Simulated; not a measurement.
# AlGaN2: a line through an energy map, part 2 of 2

One line of a two-coordinate grid on AlGaN2 (P-4m2, No. 115; 12 atoms in the cell): opening across the cut is varied, at slide along a1 + 0 a2 (3.115 Å) = 0.500.

DFT LDA, scalar-relativistic, plane waves, PAW. The steps go on from the part before.

### 6 Point (0.500, 0.80 Å)

Input file input.yaml:

```yaml
crystal:
  lattice:
    - [-3.1152128948, 0.0, 0.0]
    - [0.0, -3.1152128948, 0.0]
    - [-1.5576064474, 0.0, 13.9518168298]
  atoms:
    - { symbol: Al, position: [0.4418536015, 0.5, 0.116292797] }
    - { symbol: Al, position: [0.2847436352, 0.5, 0.4305127296] }
    - { symbol: Al, position: [0.1276336689, 0.5, 0.7447326621] }
    - { symbol: Ga, position: [0.8632986183, 0.0, 0.2734027633] }
    - { symbol: Ga, position: [0.7061886521, 0.0, 0.5876226959] }
    - { symbol: Ga, position: [0.5490786858, 0.0, 0.9018426284] }
    - { symbol: "N", position: [0.4041356088, 0.0, 0.1917287823] }
    - { symbol: "N", position: [0.2470256426, 0.0, 0.5059487149] }
    - { symbol: "N", position: [0.0899156763, 0.0, 0.8201686474] }
    - { symbol: "N", position: [-0.0204284059, 0.5, 0.0408568118] }
    - { symbol: "N", position: [-0.1775383722, 0.5, 0.3550767443] }
    - { symbol: "N", position: [-0.3346483384, 0.5, 0.6692966769] }
basis:
  ecutwfc: 520.0
kpoints:
  mp_grid: { grid: [7, 7, 2] }
hamiltonian:
  xc: lda
  pseudopotentials: { kind: paw, paw: { folder: soft_1 } }
scf:
  occupations: { method: gaussian, width: 0.05 }
output:
  forces: true
  stress: true
  eigenvalues: true
  write_density: true
  write_potential: true
  elf: true
  volumetric_format: npy
```

On the command line:

```
dft run input.yaml --threads 2 --pin off --max-ram 4096MiB --backend cpu --events-out ev --progress --plain --runs-dir out
```

Log (excerpt; [...] marks lines left out):

```text
[...]
SCF converged after 10 iterations
Free energy (F): -14911.548915 eV
[...]
E sigma→0 (E₀):  -14911.547070 eV
Entropy (-TS):   -0.003691 eV (-0.308 meV/atom)
Fermi energy:    9.000233 eV
[...]
--- Forces (eV/Å), atoms counted from 1 ---
  atom   1  Al    -0.00008159     0.00000000    -1.25940977
  atom   2  Al    -0.00005940     0.00000000    -0.45942171
  atom   3  Al    -0.00002933     0.00000000    -0.31299663
  atom   4  Ga     0.00002953     0.00000000    -0.38172331
  atom   5  Ga     0.00002969     0.00000000    -0.44088044
  atom   6  Ga    -0.00005514     0.00000000     1.98735650
  atom   7  N     -0.00014073     0.00000000     0.64472261
  atom   8  N     -0.00011307     0.00000000     0.44104925
[...]
--- Stress (GPa, compression-positive) ---
       -4.284424       0.000000       0.000034
        0.000000      -1.958904       0.000000
        0.000034       0.000000      -5.039565
  P = ⅓ Tr σ = -3.7610 GPa (-37.610 kbar)
--- Band table (eV; the first three rows and the last of 32) ---
[...]
```

Wall time 42 s (2 threads of Arm Neoverse N1, shared host); peak memory 0.51 GiB.

The maps below are laid out on this run's own conventional cell (a, b, c = 3.115, 3.115, 27.904 Å).

Density in a lattice plane of the grid's cell (edges 3.12 and 27.90 Å, at 0.000 of the third edge), which holds Al and Ga and N.

Ten even steps from ' ' (0.04 e/Å³) to '@' (48.35 e/Å³):
```
            
            
            
            
            
            
            
            
            
            
@@          
            
            
##          
            
            
::          
            
            
            
```
Columns run along the first of these edges and rows up along the second, over one cell in 6 and 20 even steps from the bottom left corner. Atoms in the plane (fractional): Al at (0.50, 0.56), Al at (0.50, 0.72), Al at (0.50, 0.87), Ga at (0.00, 0.14), Ga at (0.00, 0.29), Ga at (0.00, 0.45), N at (0.00, 0.60), N at (0.00, 0.75), N at (0.00, 0.91), N at (0.50, 0.02), N at (0.50, 0.18), N at (0.50, 0.33).

ELF in the same plane.

Ten even steps from ' ' (0.02) to '@' (0.85):
```
==::      ::
--@@%%  %%@@
  ..      ..
--..      ..
  @@%%..%%@@
::..      ..
..          
  %%##..##%%
==--      --
::....  ....
..  ::--::  
            
  ==%%##%%==
    ==##==  
....      ..
  --%%@@%%--
  ..**%%**..
....      ..
  ::##@@##::
  ==@@@@@@==
```
Columns run along the first of these edges and rows up along the second, over one cell in 6 and 20 even steps from the bottom left corner. Atoms in the plane (fractional): Al at (0.50, 0.56), Al at (0.50, 0.72), Al at (0.50, 0.87), Ga at (0.00, 0.14), Ga at (0.00, 0.29), Ga at (0.00, 0.45), N at (0.00, 0.60), N at (0.00, 0.75), N at (0.00, 0.91), N at (0.50, 0.02), N at (0.50, 0.18), N at (0.50, 0.33).

Both are smooth fields of the valence electrons: close to the nuclei they are not physical.

Outside the cores ELF peaks at 0.90 on the N–Al line, 0.8 Å from N; 0.83 in the shell around N, 0.7 Å from N; 0.82 beside N, off the lines to its neighbours, 0.8 Å from N.

On the map this point reads 429 meV/Å².

### 7 Grid point (0.500, 1.50 Å)

Input file input.yaml:

```yaml
crystal:
  lattice:
    - [-3.1152128948, 0.0, 0.0]
    - [0.0, -3.1152128948, 0.0]
    - [-1.5576064474, 0.0, 14.6518168298]
  atoms:
    - { symbol: Al, position: [0.4446315832, 0.5, 0.1107368336] }
    - { symbol: Al, position: [0.2950276469, 0.5, 0.4099447062] }
    - { symbol: Al, position: [0.1454237106, 0.5, 0.7091525788] }
    - { symbol: Ga, position: [0.869829615, 0.0, 0.2603407699] }
    - { symbol: Ga, position: [0.7202256787, 0.0, 0.5595486425] }
    - { symbol: Ga, position: [0.5706217424, 0.0, 0.8587565151] }
    - { symbol: "N", position: [0.408715592, 0.0, 0.1825688161] }
    - { symbol: "N", position: [0.2591116557, 0.0, 0.4817766887] }
    - { symbol: "N", position: [0.1095077194, 0.0, 0.7809845613] }
    - { symbol: "N", position: [-0.0194524256, 0.5, 0.0389048512] }
    - { symbol: "N", position: [-0.1690563619, 0.5, 0.3381127238] }
    - { symbol: "N", position: [-0.3186602982, 0.5, 0.6373205964] }
basis:
  ecutwfc: 520.0
kpoints:
  mp_grid: { grid: [7, 7, 2] }
hamiltonian:
  xc: lda
  pseudopotentials: { kind: paw, paw: { folder: soft_1 } }
scf:
  occupations: { method: gaussian, width: 0.05 }
output:
  forces: true
  stress: true
  eigenvalues: true
  write_density: true
  write_potential: true
  elf: true
  volumetric_format: npy
```

On the command line:

```
dft run input.yaml --threads 2 --pin off --max-ram 4096MiB --backend cpu --events-out ev --progress --plain --runs-dir out
```

Log (excerpt; [...] marks lines left out):

```text
[...]
SCF converged after 18 iterations
Free energy (F): -14910.428914 eV
[...]
E sigma→0 (E₀):  -14910.426573 eV
Entropy (-TS):   -0.004681 eV (-0.390 meV/atom)
Fermi energy:    8.087310 eV
[...]
--- Forces (eV/Å), atoms counted from 1 ---
  atom   1  Al     0.00001103     0.00000000    -1.73012418
  atom   2  Al     0.00005609     0.00000000    -0.41572674
  atom   3  Al     0.00000335     0.00000000    -0.22676627
  atom   4  Ga     0.00001584     0.00000000    -0.35507377
  atom   5  Ga     0.00000284     0.00000000    -0.41299434
  atom   6  Ga     0.00000263     0.00000000     1.12799861
  atom   7  N     -0.00001663     0.00000000     0.68730055
  atom   8  N     -0.00002477     0.00000000     0.39702016
[...]
--- Stress (GPa, compression-positive) ---
        0.350811       0.000000      -0.000352
        0.000000      -3.552374       0.000000
       -0.000352       0.000000      -4.252419
  P = ⅓ Tr σ = -2.4847 GPa (-24.847 kbar)
--- Band table (eV; the first three rows and the last of 32) ---
[...]
```

Wall time 51 s (2 threads of Arm Neoverse N1, shared host); peak memory 0.53 GiB.

That is 544 meV/Å² from the zero.

### 8 Grid point (0.500, 2.80 Å)

Input file input.yaml:

```yaml
crystal:
  lattice:
    - [-3.1152128948, 0.0, 0.0]
    - [0.0, -3.1152128948, 0.0]
    - [-1.5576064474, 0.0, 15.9518168298]
  atoms:
    - { symbol: Al, position: [0.4491438555, 0.5, 0.101712289] }
    - { symbol: Al, position: [0.3117319547, 0.5, 0.3765360905] }
    - { symbol: Al, position: [0.1743200539, 0.5, 0.6513598921] }
    - { symbol: Ga, position: [0.8804379051, 0.0, 0.2391241898] }
    - { symbol: Ga, position: [0.7430260043, 0.0, 0.5139479913] }
    - { symbol: Ga, position: [0.6056141035, 0.0, 0.7887717929] }
    - { symbol: "N", position: [0.4161548531, 0.0, 0.1676902939] }
    - { symbol: "N", position: [0.2787429523, 0.0, 0.4425140954] }
    - { symbol: "N", position: [0.1413310515, 0.0, 0.717337897] }
    - { symbol: "N", position: [-0.017867142, 0.5, 0.0357342841] }
    - { symbol: "N", position: [-0.1552790428, 0.5, 0.3105580856] }
    - { symbol: "N", position: [-0.2926909436, 0.5, 0.5853818872] }
basis:
  ecutwfc: 520.0
kpoints:
  mp_grid: { grid: [7, 7, 2] }
hamiltonian:
  xc: lda
  pseudopotentials: { kind: paw, paw: { folder: soft_1 } }
scf:
  occupations: { method: gaussian, width: 0.05 }
output:
  forces: true
  stress: true
  eigenvalues: true
```

On the command line:

```
dft run input.yaml --threads 2 --pin off --max-ram 4096MiB --backend cpu --events-out ev --progress --plain --runs-dir out
```

Log (excerpt; [...] marks lines left out):

```text
Warning: <dir> the record states the generating functional pbe (its physics header spells it `PBE`), which answers neither for hamiltonian.xc's functional nor for the lda family's — results may be inconsistent (PPs are generated against a specific XC)
[...]
Warning: crystal.symmetry: narrowed to the stabiliser of the k-point mesh — unitary ops 4 → 2; excluded 2 operations that carry a point of the 7×7×2 mesh (shift [0, 0, 0]) off the mesh (the run samples exactly the mesh kpoints.mp_grid names, as under crystal.symmetry.detect: false, and [...]
Warning: RAYON_NUM_THREADS=2 ignored (pool sized by the plan → 2); use --threads N
[...]
[... 5 set-up lines as earlier in the session ...]
[...]
Crystal: 12 atoms, lattice volume = 154.805 Å³
Basis set: ecut = 520 eV, 4121 PW (Γ)
Bands: 51, of which v1, the nominal top of the filled ones, is band 39 counted from 1 (38 counted from 0)
[... 1 set-up line as earlier in the session ...]
k-points: 32 of 98 (time reversal used)
[...]
SCF iter   1: F=—  HF=-14915.564254 eV  |F-HF|=—  |Δ(HF+E_count)|=         —  Δρ=1.12e-1  dr2=1.96e1  ethr=3.10e-3  ⟨swp⟩=6.6  Hψ=6481  notcnv=0  defer=70
[...]
SCF iter  18: F=-14909.643822 eV  HF=-14909.643822 eV  |F-HF|=1.96e-8  |Δ(HF+E_count)|=   4.49e-9  Δρ=3.86e-6  dr2=3.40e-8  ethr=1.28e-10  ⟨swp⟩=4.0  Hψ=4803  notcnv=0
[...]
SCF converged after 18 iterations
Free energy (F): -14909.643822 eV
[...]
E sigma→0 (E₀):  -14909.639363 eV
Entropy (-TS):   -0.008919 eV (-0.743 meV/atom)
Fermi energy:    6.502658 eV
[...]
--- Forces (eV/Å), atoms counted from 1 ---
  atom   1  Al    -0.00001423     0.00000000    -1.88235027
  atom   2  Al    -0.00000665     0.00000000    -0.32943174
  atom   3  Al    -0.00001061     0.00000000    -0.44760883
  atom   4  Ga    -0.00000928     0.00000000    -0.40060313
  atom   5  Ga    -0.00000007     0.00000000    -0.27151097
  atom   6  Ga    -0.00001541     0.00000000     0.86062180
  atom   7  N      0.00002424     0.00000000     0.60794794
  atom   8  N      0.00000373     0.00000000     0.30837896
[...]
--- Stress (GPa, compression-positive) ---
        1.010294       0.000000       0.000107
        0.000000      -3.456901       0.000000
        0.000107       0.000000      -1.246385
  P = ⅓ Tr σ = -1.2310 GPa (-12.310 kbar)
--- Band table (eV; the first three rows and the last of 32) ---
[...]
```

Run time: 51 s. Hardware: 2 threads of Arm Neoverse N1, shared host; peak memory 0.55 GiB.

That is 625 meV/Å² from the zero.

### 9 Changed: xc_grid 1, mixing.algorithm anderson, mixing.beta 0.9, mixing.ndim 16, ecutwfc left out

input.yaml, as its differences from that of step 8:

```diff
@@ -19,3 +19,3 @@
 basis:
-  ecutwfc: 520.0
+  xc_grid: 1
 kpoints:
@@ -27,5 +27,6 @@
   occupations: { method: gaussian, width: 0.05 }
+  mixing: { algorithm: anderson, beta: 0.9, ndim: 16 }
 output:
   forces: true
+  eigenvalues: true
   stress: true
-  eigenvalues: true
```

On the command line:

```
dft run input.yaml --threads 2 --pin off --max-ram 4096MiB --backend cpu --events-out ev --progress --plain --runs-dir out
```

Log (excerpt; [...] marks lines left out):

```text
Warning: <dir> the record states the generating functional pbe (its physics header spells it `PBE`), which answers neither for hamiltonian.xc's functional nor for the lda family's — results may be inconsistent (PPs are generated against a specific XC)
[...]
Warning: crystal.symmetry: narrowed to the stabiliser of the k-point mesh — unitary ops 4 → 2; excluded 2 operations that carry a point of the 7×7×2 mesh (shift [0, 0, 0]) off the mesh (the run samples exactly the mesh kpoints.mp_grid names, as under crystal.symmetry.detect: false, and [...]
Warning: RAYON_NUM_THREADS=2 ignored (pool sized by the plan → 2); use --threads N
[...]
[... 5 set-up lines as earlier in the session ...]
[...]
Crystal: 12 atoms, lattice volume = 154.805 Å³
Basis set: ecut = 420 eV, 3043 PW (Γ)
Bands: 51, of which v1, the nominal top of the filled ones, is band 39 counted from 1 (38 counted from 0)
[...]
SCF iter  17: F=-14909.619569 eV  HF=-14909.619569 eV  |F-HF|=2.15e-8  |Δ(HF+E_count)|=   8.62e-8  Δρ=3.76e-6  dr2=2.28e-8  ethr=1.28e-10  ⟨swp⟩=13.4  Hψ=9207  notcnv=0
[...]
SCF converged after 17 iterations
Stability not checked: this state was not tested for a lower state beside it, because the mixer in use, unlike msr1, does not test its closes by its own steps (another_mixer; see scf.mixing.algorithm and scf.lower_state_search)
Free energy (F): -14909.619569 eV
[...]
E sigma→0 (E₀):  -14909.615107 eV
Entropy (-TS):   -0.008924 eV (-0.744 meV/atom)
Fermi energy:    6.502752 eV
[...]
--- Forces (eV/Å), atoms counted from 1 ---
  atom   1  Al     0.00000497     0.00000000    -1.88269217
  atom   2  Al     0.00001197     0.00000000    -0.32926233
  atom   3  Al     0.00000594     0.00000000    -0.44758378
  atom   4  Ga    -0.00000301     0.00000000    -0.40048240
  atom   5  Ga     0.00000907     0.00000000    -0.27142659
  atom   6  Ga    -0.00001248     0.00000000     0.86107474
  atom   7  N      0.00000946     0.00000000     0.60643839
  atom   8  N     -0.00001665     0.00000000     0.30644466
[...]
--- Stress (GPa, compression-positive) ---
        1.009555       0.000000      -0.000026
        0.000000      -3.458783       0.000000
       -0.000026       0.000000      -1.247768
  P = ⅓ Tr σ = -1.2323 GPa (-12.323 kbar)
--- Band table (eV; the first three rows and the last of 32) ---
[...]
```

It took 44 s on 2 threads of Arm Neoverse N1, shared host; peak memory 0.47 GiB.

| run | ending | energy change | pressure (GPa) | gap (eV) | force (eV/Å) | cycles | time |
| --- | --- | --- | --- | --- | --- | --- | --- |
| step 8 | converged | 0 | -1.2 | 0.05 | 1.88 | 18 | 51 s |
| variant | converged | +2.0 meV/atom | -1.2 | 0.05 | 1.88 | 17 | 44 s |


### 10 The line in numbers

This closing draws on all 2 parts.

| opening across the cut (Å) | step | energy (meV/Å²) | slope (meV/Å² per Å) | pressure (GPa) | band gap on the k-mesh (eV) | largest force on an atom (eV/Å) |
| --- | --- | --- | --- | --- | --- | --- |
| −0.25 | 3 | 386 | −443 | 1.91 | 0.157 | 2.53 |
| 0.00 | 4 | 318 | −114 | −1.42 | 0.082 | 1.18 |
| 0.35 | 5 | 335 | 175 | −3.49 | 0.000 | 2.44 |
| 0.80 | 6 | 429 | 207 | −3.76 | 0.000 | 1.99 |
| 1.50 | 7 | 544 | 120 | −2.48 | 0.000 | 1.73 |
| 2.80 | 8 | 625 | 21 | −1.23 | 0.052 | 1.88 |

Energies count from the perfect crystal. Slopes come from the forces (and the stress, where the cell changes), not from differences of energies.

| run | outcome |
| --- | --- |
| step 9, run with xc_grid 1, mixing.algorithm anderson, mixing.beta 0.9, mixing.ndim 16, ecutwfc left out (against step 8) | +2.0 meV/atom |

**Reading.** The lowest point of the line is at 0.00 Å, 318 meV/Å² from the zero. A fit to energies and slopes at the lowest point and its two neighbours puts the minimum at 0.110 Å, with a curvature of about 940 meV/Å² per Å². The highest point computed, at 2.80 Å, lies 307 meV/Å² above the lowest. The gap on the mesh reads zero on part of the line; semilocal functionals close small gaps early. This is one cut through a surface in two coordinates; the map's lowest point lies off it. The gap on the mesh closes on part of the grid. Spin polarisation is off in the runs that give these values; a magnetic solution could lie lower.
